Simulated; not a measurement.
# As3Ir: one candidate structure

Aim: relax As3Ir from this start, structure reported for this formula (Im-3, No. 204), and see where it ends.

Computed with an electronic-structure code (DFT PBE, scalar-relativistic, plane waves, PAW, unless a step's input says otherwise).

### 1 The system as given

It takes space group Im-3 (No. 204, cubic). Conventional cell: a = 8.467 Å, b = 8.467 Å, c = 8.467 Å, α = 90.00°, β = 90.00°, γ = 90.00°. As (site symmetry m) is surrounded by 2 Ir at 2.44 Å and 2 As at 2.46 to 2.58 Å. Ir (site symmetry -3) is surrounded by 6 As at 2.44 Å.

Coordinates:

```cif
data_structure
_symmetry_space_group_name_H-M 'Im-3'
_symmetry_Int_Tables_number 204
_cell_length_a 8.4673
_cell_length_b 8.4673
_cell_length_c 8.4673
_cell_angle_alpha 90.000
_cell_angle_beta 90.000
_cell_angle_gamma 90.000
_cell_volume 607.06
loop_
_atom_site_label
_atom_site_type_symbol
_atom_site_symmetry_multiplicity
_atom_site_Wyckoff_symbol
_atom_site_fract_x
_atom_site_fract_y
_atom_site_fract_z
_atom_site_occupancy
As1 As 24 g 0.00000 0.34770 0.14540 1
Ir1 Ir 8 c 0.25000 0.25000 0.25000 1
```

### 2 Quick check of gap, pressure and forces

input.yaml

```yaml
crystal:
  lattice:
    - [-4.23365, 4.23365, 4.23365]
    - [4.23365, -4.23365, 4.23365]
    - [4.23365, 4.23365, -4.23365]
  atoms:
    - { symbol: As, position: [0.4931, 0.1454, 0.3477] }
    - { symbol: As, position: [0.7977, 0.1454, 0.6523] }
    - { symbol: As, position: [0.5069, 0.8546, 0.6523] }
    - { symbol: As, position: [0.2023, 0.8546, 0.3477] }
    - { symbol: As, position: [0.3477, 0.4931, 0.1454] }
    - { symbol: As, position: [0.6523, 0.7977, 0.1454] }
    - { symbol: As, position: [0.6523, 0.5069, 0.8546] }
    - { symbol: As, position: [0.3477, 0.2023, 0.8546] }
    - { symbol: As, position: [0.1454, 0.3477, 0.4931] }
    - { symbol: As, position: [0.1454, 0.6523, 0.7977] }
    - { symbol: As, position: [0.8546, 0.6523, 0.5069] }
    - { symbol: As, position: [0.8546, 0.3477, 0.2023] }
    - { symbol: Ir, position: [0.5, 0.5, 0.5] }
    - { symbol: Ir, position: [0.0, 0.0, 0.5] }
    - { symbol: Ir, position: [0.5, 0.0, 0.0] }
    - { symbol: Ir, position: [0.0, 0.5, 0.0] }
basis:
  ecutwfc: 420
kpoints:
  mp_grid: { grid: [4, 4, 4] }
hamiltonian:
  xc: pbe
scf:
  occupations: { method: gaussian, width: 0.1 }
  lower_state_search: "off"
output:
  forces: true
  stress: true
  eigenvalues: true
```

Run with:

```bash
$ dft run input.yaml --threads 1 --pin off --max-ram 2560MiB --backend cpu --events-out ev --progress --plain --runs-dir out
```

Standard output, cut to the lines that bear on the results:

```text
Warning: RAYON_NUM_THREADS=1 ignored (pool sized by the plan → 1); use --threads N
[...]
Pseudopotentials: kind: paw
Pseudopotential: As, paw, valence charge 15, recommended cutoff 420 eV (normal), As.paw
Pseudopotential: Ir, paw, valence charge 17, recommended cutoff 420 eV (normal), Ir.paw
Functional definition: PBE
[...]
Crystal: 16 atoms, lattice volume = 303.532 Å³
Basis set: ecut = 420 eV, 5979 PW (Γ), exchange–correlation on 100×100×100 points (8 copies of the dense FFT grid, shifted against one another)
Bands: 149, of which v1, the nominal top of the filled ones, is band 124 counted from 1 (123 counted from 0)
Symmetry: 24 space group operations
Space group: Im-3 (ITA 204), of the structure as read, at distance tolerance 6.7e-5 Å
k-points: 8 of 64
[...]
SCF iter   1: F=—  HF=-106021.350729 eV  |F-HF|=—  |Δ(HF+E_count)|=         —  Δρ=1.67e-3  dr2=5.89e-3  ethr=1.77e-3  ⟨swp⟩=5.5  Hψ=4021  notcnv=0  defer=10
[...]
SCF iter   8: F=-106021.356411 eV  HF=-106021.356411 eV  |F-HF|=2.16e-8  |Δ(HF+E_count)|=   1.03e-7  Δρ=1.45e-6  dr2=1.87e-8  ethr=4.03e-11  ⟨swp⟩=5.0  Hψ=3728  notcnv=0
[...]
SCF converged after 8 iterations
Free energy (F): -106021.356411 eV
[...]
E sigma→0 (E₀):  -106021.356007 eV
Entropy (-TS):   -0.000807 eV (-0.050 meV/atom)
Fermi energy:    14.332618 eV
[...]
--- Forces (eV/Å), atoms counted from 1 ---
  atom   1  As    -0.00000000     0.06946791     0.00468125
  atom   2  As     0.00000000    -0.06946791     0.00468125
  atom   3  As     0.00000000    -0.06946791    -0.00468125
  atom   4  As    -0.00000000     0.06946791    -0.00468125
  atom   5  As     0.00468125     0.00000000     0.06946791
  atom   6  As     0.00468125     0.00000000    -0.06946791
  atom   7  As    -0.00468125    -0.00000000    -0.06946791
  atom   8  As    -0.00468125    -0.00000000     0.06946791
[...]
--- Stress (GPa, compression-positive) ---
        5.868941      -0.000000       0.000000
       -0.000000       5.868941       0.000000
        0.000000      -0.000000       5.868941
  P = ⅓ Tr σ = 5.8689 GPa (58.689 kbar)
--- Band table (eV; the first three rows and the last of 8) ---
[...]
```

Wall time 30 s (1 thread of Arm Neoverse V1, shared host); peak memory 0.71 GiB.

The probe gives pressure 5.9 GPa, largest force 0.07 eV/Å, gap on this mesh 0.23 eV. With stress or forces this large, a rough relaxation on a coarse mesh goes ahead of the careful one.

### 3 Rough relaxation on the coarse mesh

Changes to input.yaml since step 2:

```diff
@@ -35 +35,6 @@
   eigenvalues: true
+relax:
+  adjacent_minimum: "off"
+  f_tol: 0.04
+  max_steps: 70
+  cell: { stress_tol: 0.4 }
```

Run with:

```bash
$ dft run input.yaml --threads 1 --pin off --max-ram 2560MiB --backend cpu --events-out ev --progress --plain --runs-dir out
```

Standard output:

```text
Warning: RAYON_NUM_THREADS=1 ignored (pool sized by the plan → 1); use --threads N
Engine: dft, aarch64-unknown-linux-gnu
[... 4 set-up lines as earlier in the session ...]
  parameter kappa = 0.804
  parameter beta = 0.06672455060314922
  exchange = pbe_x(kappa = kappa, mu = beta*pi^2/3)
  correlation = pbe_c(beta = beta)
Crystal: 16 atoms, lattice volume = 303.532 Å³
Basis set: ecut = 420 eV, 5979 PW (Γ), exchange–correlation on 100×100×100 points (8 copies of the dense FFT grid, shifted against one another)
Bands: 149, of which v1, the nominal top of the filled ones, is band 124 counted from 1 (123 counted from 0)
[... 2 set-up lines as earlier in the session ...]
k-points: 8 of 64
Non-local potential: As, projectors of the file, l = 0: 2, l = 1: 2, l = 2: 3, l = 3: 1
Non-local potential: Ir, projectors of the file, l = 0: 3, l = 1: 2, l = 2: 2, l = 3: 1
PAW form: soft (Blöchl's): semilocal exchange-correlation on the pseudo side does not see the compensation charge
PAW one-centre angular grid: As, 590 points (default); XC on 64 Gauss nodes
PAW one-centre angular grid: Ir, 590 points (default); XC on 64 Gauss nodes
Initial density: superposition of atomic densities (neutral atoms: chi_scale 0, normalization atom), corrected by the library's trained network
Initial wavefunctions: pseudopotential atomic-orbital guess
Functional: x = pbe(κ = 0.804, μ = 0.2195149727645171), c = pbe(β = 0.06672455060314922)
SCF iter   1: F=—  HF=-106021.350728 eV  |F-HF|=—  |Δ(HF+E_count)|=         —  Δρ=1.67e-3  dr2=5.89e-3  ethr=1.77e-3  ⟨swp⟩=5.5  Hψ=4021  notcnv=0  defer=10
preconditioner: auto → Resta (q_TF=auto, 2.638 Å⁻¹)  ε∞=6.1  [insulator: Δε(μ)=0.236 eV  Ē_g=9.279 eV  σ=0.100 eV  W_gap=0.89  n_scr=86 (ndim 8)  ℏωp=20.9 eV  f_vac=0.055  D(μ)=0.15/eV (n_scr^D=0)  ε∞_Penn≈6.1]
SCF iter   2: F=—  HF=-106021.355065 eV  |F-HF|=—  |Δ(HF+E_count)|=   4.34e-3  Δρ=9.59e-4  dr2=1.60e-3  ethr=2.38e-6  ⟨swp⟩=3.0  Hψ=2782  notcnv=0  defer=17
SCF iter   3: F=—  HF=-106021.356277 eV  |F-HF|=—  |Δ(HF+E_count)|=   1.21e-3  Δρ=3.95e-4  dr2=4.33e-4  ethr=6.46e-7  ⟨swp⟩=2.0  Hψ=1435  notcnv=0  defer=17
SCF iter   4: F=—  HF=-106021.356493 eV  |F-HF|=—  |Δ(HF+E_count)|=   2.15e-4  Δρ=8.03e-5  dr2=1.66e-5  ethr=1.74e-7  ⟨swp⟩=2.0  Hψ=1436  notcnv=0  defer=17
SCF iter   5: F=—  HF=-106021.356409 eV  |F-HF|=—  |Δ(HF+E_count)|=   8.34e-5  Δρ=2.65e-5  dr2=3.04e-6  ethr=6.70e-9  ⟨swp⟩=2.0  Hψ=1909  notcnv=0  defer=17
SCF iter   6: F=—  HF=-106021.356411 eV  |F-HF|=—  |Δ(HF+E_count)|=   1.68e-6  Δρ=8.90e-6  dr2=4.98e-7  ethr=1.22e-9  ⟨swp⟩=2.0  Hψ=1916  notcnv=0  defer=17
SCF iter   7: F=—  HF=-106021.356411 eV  |F-HF|=—  |Δ(HF+E_count)|=   9.94e-8  Δρ=3.96e-6  dr2=1.26e-7  ethr=4.03e-11  ⟨swp⟩=8.9  Hψ=5516  notcnv=0
SCF iter   8: F=-106021.356411 eV  HF=-106021.356411 eV  |F-HF|=2.16e-8  |Δ(HF+E_count)|=   1.04e-7  Δρ=1.45e-6  dr2=1.88e-8  ethr=4.03e-11  ⟨swp⟩=5.0  Hψ=3930  notcnv=0
SCF 1 converged in 8 iterations: F = -106021.356411 eV  dr2 = 1.88e-8
relax step   1: F+E_penalty+E_count = -106021.35641100 eV  Δ(F+E_penalty+E_count) = +0.000e0 eV  max|allowed force component| = 6.947e-2 eV/Å  Δτ_max = 0.0000 Å  P = +5.869 GPa  Ω = 303.532 Å³  (8 SCF iters, dr2 threshold 1.00e-7 eV, accepted)
[... 15 lines left out ...]
relax step   2: F+E_penalty+E_count = -106021.52746526 eV  Δ(F+E_penalty+E_count) = -1.711e-1 eV  max|allowed force component| = 1.444e-1 eV/Å  Δτ_max = 0.0037 Å  P = -2.333 GPa  Ω = 322.159 Å³  energy of the carried Pulay correction = -4.147e-3 eV  (8 SCF iters, dr2 threshold 1.60e-6 eV, accepted)
[... 11 lines left out ...]
relax step   3: F+E_penalty+E_count = -106021.57796305 eV  Δ(F+E_penalty+E_count) = -5.050e-2 eV  max|allowed force component| = 2.296e-2 eV/Å  Δτ_max = 0.0057 Å  P = -0.180 GPa  Ω = 316.687 Å³  energy of the carried Pulay correction = -2.954e-3 eV  (6 SCF iters, dr2 threshold 1.60e-6 eV, accepted)
[... 10 lines left out ...]
relax step   4: F+E_penalty+E_count = -106021.58090953 eV  Δ(F+E_penalty+E_count) = -2.946e-3 eV  max|allowed force component| = 2.296e-2 eV/Å  Δτ_max = 0.0000 Å  P = -0.182 GPa  Ω = 316.687 Å³  stress off target by 1.82e-1 GPa  SCF on the basis re-selected at this cell (its energy is not comparable with the rows above)  (6 SCF iters)
basis re-selected at this cell: Δ(F+E_penalty+E_count) = -2.946e-3 eV, ΔP = -0.001 GPa vs the last step (what re-selecting the basis moved, of the pressure what is left beyond the Pulay correction that the steps carried, after the strain that the cell walked since its last selection, with what the two solves' SCF thresholds leave and, on support functions, any second-order correction that the steps lacked; it is no measure of the basis error at this ecutwfc). This SCF's stress stands 1.82e-1 GPa from its target on what of the cell is left free (relax.cell.stress_tol is 4.00e-1 GPa) and its largest allowed force component is 2.30e-2 eV/Å (relax.f_tol is 4.00e-2 eV/Å): within both
SCF converged after 6 iterations
Free energy (F): -106021.580910 eV
Harris-Foulkes:  -106021.580910 eV  (|F-HF|=9.26e-9)
Internal energy: -106021.578145 eV  (E = F + TS)
E sigma→0 (E₀):  -106021.579527 eV
Entropy (-TS):   -0.002765 eV (-0.173 meV/atom)
Fermi energy:    13.394026 eV
--- Per-component energies (eV) ---
  E_band       = -3543.989834
  E_kinetic    = 3730.384606
  E_local      = -27628.887037  (includes V_loc(G=0)·N_el)
  E_nonlocal   = -7748.206076
  E_hartree    = 14208.326046
  E_xc         = -2023.795285
  E_vxc        = -2153.945778  (∫ρ·V_xc dr)
  E_paw        = -58926.193545  (= ΣΔE_a)
  E_vpaw       = 1840.011446  (= ΣTr[D̂ρ^β])
  E_aug_tail   = 0.000281  (compensation charges beyond the density's cutoff)
  E_ewald      = -27633.207134
  E_smearing   = -0.002765  (= −TS)
  E_closure    = 0.000000  (closes the sum)
  Σ components = -106021.580910   (vs F -106021.580910, Δ=0.00e0)
--- Forces (eV/Å), atoms counted from 1 ---
  atom   1  As    -0.00000000    -0.00789015     0.02296183
  atom   2  As     0.00000000     0.00789015     0.02296183
  atom   3  As     0.00000000     0.00789015    -0.02296183
  atom   4  As    -0.00000000    -0.00789015    -0.02296183
  atom   5  As     0.02296183    -0.00000000    -0.00789015
  atom   6  As     0.02296183    -0.00000000     0.00789015
  atom   7  As    -0.02296183     0.00000000     0.00789015
  atom   8  As    -0.02296183     0.00000000    -0.00789015
  atom   9  As    -0.00789015     0.02296183     0.00000000
  atom  10  As     0.00789015     0.02296183    -0.00000000
  atom  11  As     0.00789015    -0.02296183    -0.00000000
  atom  12  As    -0.00789015    -0.02296183    -0.00000000
  atom  13  Ir    -0.00000000     0.00000000    -0.00000000
  atom  14  Ir    -0.00000000     0.00000000    -0.00000000
  atom  15  Ir     0.00000000    -0.00000000    -0.00000000
  atom  16  Ir     0.00000000     0.00000000    -0.00000000
  max |Σ_I F_I| component: 1.73e-17 eV/Å
--- Stress (GPa, compression-positive) ---
       -0.181708      -0.000000       0.000000
       -0.000000      -0.181708       0.000000
       -0.000000      -0.000000      -0.181708
  P = ⅓ Tr σ = -0.1817 GPa (-1.817 kbar)
--- Band table (eV; the first three rows and the last of 8) ---
  k-point 0: bands = ["-79.3177", "-79.3176", "-79.3176", "-79.3176", "-36.2841", "-36.2841", "-36.2841", "-36.2831", "-36.2831", "-36.2831", "-36.2819", "-36.2819", "-36.1347", "-36.1347", "-36.1347", "-36.1333", "-23.1367", "-23.1367", "-23.1338", "-23.1029", "-23.1029", "-23.1023", "-23.1023", "-23.1023", "-23.1003", "-23.0768", "-23.0768", "-23.0768", "-23.0757", "-23.0757", "-23.0757", "-23.0635", "-23.0635", "-23.0635", "-23.0493", "-23.0493", "-23.0493", "-23.0366", "-23.0366", "-23.0366", "-23.0340", "-23.0340", "-23.0340", "-23.0227", "-23.0227", "-23.0227", "-23.0165", "-23.0165", "-23.0158", "-23.0158", "-23.0158", "-23.0139", "-23.0102", "-23.0102", "-23.0102", "-23.0062", "-23.0062", "-23.0046", "-23.0017", "-23.0017", "-23.0017", "-22.9980", "-22.9980", "-22.9980", "-22.9896", "-22.9869", "-22.9869", "-22.9799", "-22.9799", "-22.9799", "-22.9748", "-22.9748", "-22.9748", "-22.9702", "-22.9702", "-22.9702", "-1.4954", "0.1762", "0.1762", "1.6951", "1.6951", "1.6951", "2.0493", "2.0493", "2.0493", "2.6922", "2.6922", "2.6922", "6.6305", "6.6305", "6.9217", "7.2399", "7.2399", "7.2399", "7.9857", "7.9857", "7.9857", "8.0123", "8.8869", "8.8869", "8.8869", "9.1891", "9.1891", "9.8353", "9.8353", "9.8353", "10.1423", "10.1423", "10.1423", "10.3894", "10.3894", "10.3894", "10.5351", "10.5351", "10.5351", "10.8974", "10.8974", "10.8974", "11.6485", "11.6485", "11.9346", "11.9346", "12.0780", "13.4211", "13.4495", "13.4495", "13.4495", "14.1613", "14.1613", "14.1613", "14.1614", "14.1614", "16.0341", "16.0341", "16.0341", "16.5268", "16.5268", "16.5268", "17.7085", "17.8657", "17.8657", "17.8657", "18.5961", "18.5961", "18.5961", "18.7827", "18.7827", "18.7827", "19.8033"]
[... 3 lines left out ...]
--- Relaxed structure (3 steps of the walk, 3 accepted, 1 SCFs on fresh bases) ---
  F+E_penalty+E_count = -106021.58090953 eV   max|allowed force component| = 2.296e-2 eV/Å   (the final SCF, on the basis selected at the relaxed cell)
  cell:  # Å, volume = 316.6868 Å³
    - [-4.293946565714675, 4.293946565714675, 4.293946565714675]
    - [4.293946565714675, -4.293946565714675, 4.293946565714675]
    - [4.293946565714675, 4.293946565714675, -4.293946565714675]
  atoms:
    - { symbol: As, position: [0.4936818114460184, 0.14568990732824844, 0.34799190411777] }
    - { symbol: As, position: [0.7976980032104786, 0.14568990732824844, 0.6520080958822302] }
    - { symbol: As, position: [0.5063181885539817, 0.8543100926717516, 0.6520080958822301] }
    - { symbol: As, position: [0.20230199678952154, 0.8543100926717516, 0.3479919041177699] }
    - { symbol: As, position: [0.34799190411777, 0.4936818114460184, 0.14568990732824844] }
    - { symbol: As, position: [0.6520080958822301, 0.7976980032104786, 0.14568990732824844] }
    - { symbol: As, position: [0.6520080958822301, 0.5063181885539818, 0.8543100926717516] }
    - { symbol: As, position: [0.3479919041177699, 0.20230199678952154, 0.8543100926717516] }
    - { symbol: As, position: [0.14568990732824844, 0.34799190411777, 0.4936818114460184] }
    - { symbol: As, position: [0.14568990732824844, 0.6520080958822302, 0.7976980032104786] }
    - { symbol: As, position: [0.8543100926717516, 0.6520080958822301, 0.5063181885539817] }
    - { symbol: As, position: [0.8543100926717516, 0.3479919041177699, 0.20230199678952154] }
    - { symbol: Ir, position: [0.5, 0.5, 0.5] }
    - { symbol: Ir, position: [0.0, 0.0, 0.5] }
    - { symbol: Ir, position: [0.5, 0.0, 0.0] }
    - { symbol: Ir, position: [0.0, 0.5, 0.0] }
```

Run time: 2.4 min. Hardware: 1 thread of Arm Neoverse V1, shared host; peak memory 0.74 GiB.

Step by step:

| step | energy from step 1 (eV/cell) | largest force component (eV/Å) | pressure (GPa) | volume (Å³) |
| --- | --- | --- | --- | --- |
| 1 | 0.0000 | 0.0695 | 5.87 | 303.53 |
| 2 | -0.1711 | 0.1444 | -2.33 | 322.16 |
| 3 | -0.2216 | 0.0230 | -0.18 | 316.69 |
| 4 | -0.2245 | 0.0230 | -0.18 | 316.69 |

Step 1 is the start. Step 4 repeats the geometry before it on a plane-wave basis chosen anew for that cell, so its energy need not be comparable with the rows above.

Lengths and angles in the start's conventional setting:

|  | before | after | change |
| --- | --- | --- | --- |
| a (Å) | 8.467 | 8.588 | +1.4 % |
| b (Å) | 8.467 | 8.588 | +1.4 % |
| c (Å) | 8.467 | 8.588 | +1.4 % |
| volume (Å³/atom) | 18.97 | 19.79 | +4.3 % |
| shortest distance (Å) | 2.439 | 2.474 | +1.4 % |
| space group (0.01 Å) | Im-3 | Im-3 | same |

The run keeps the 24 symmetry operations of the start, so it could not have lowered the symmetry.

(Part 1 of 2 ends here.)
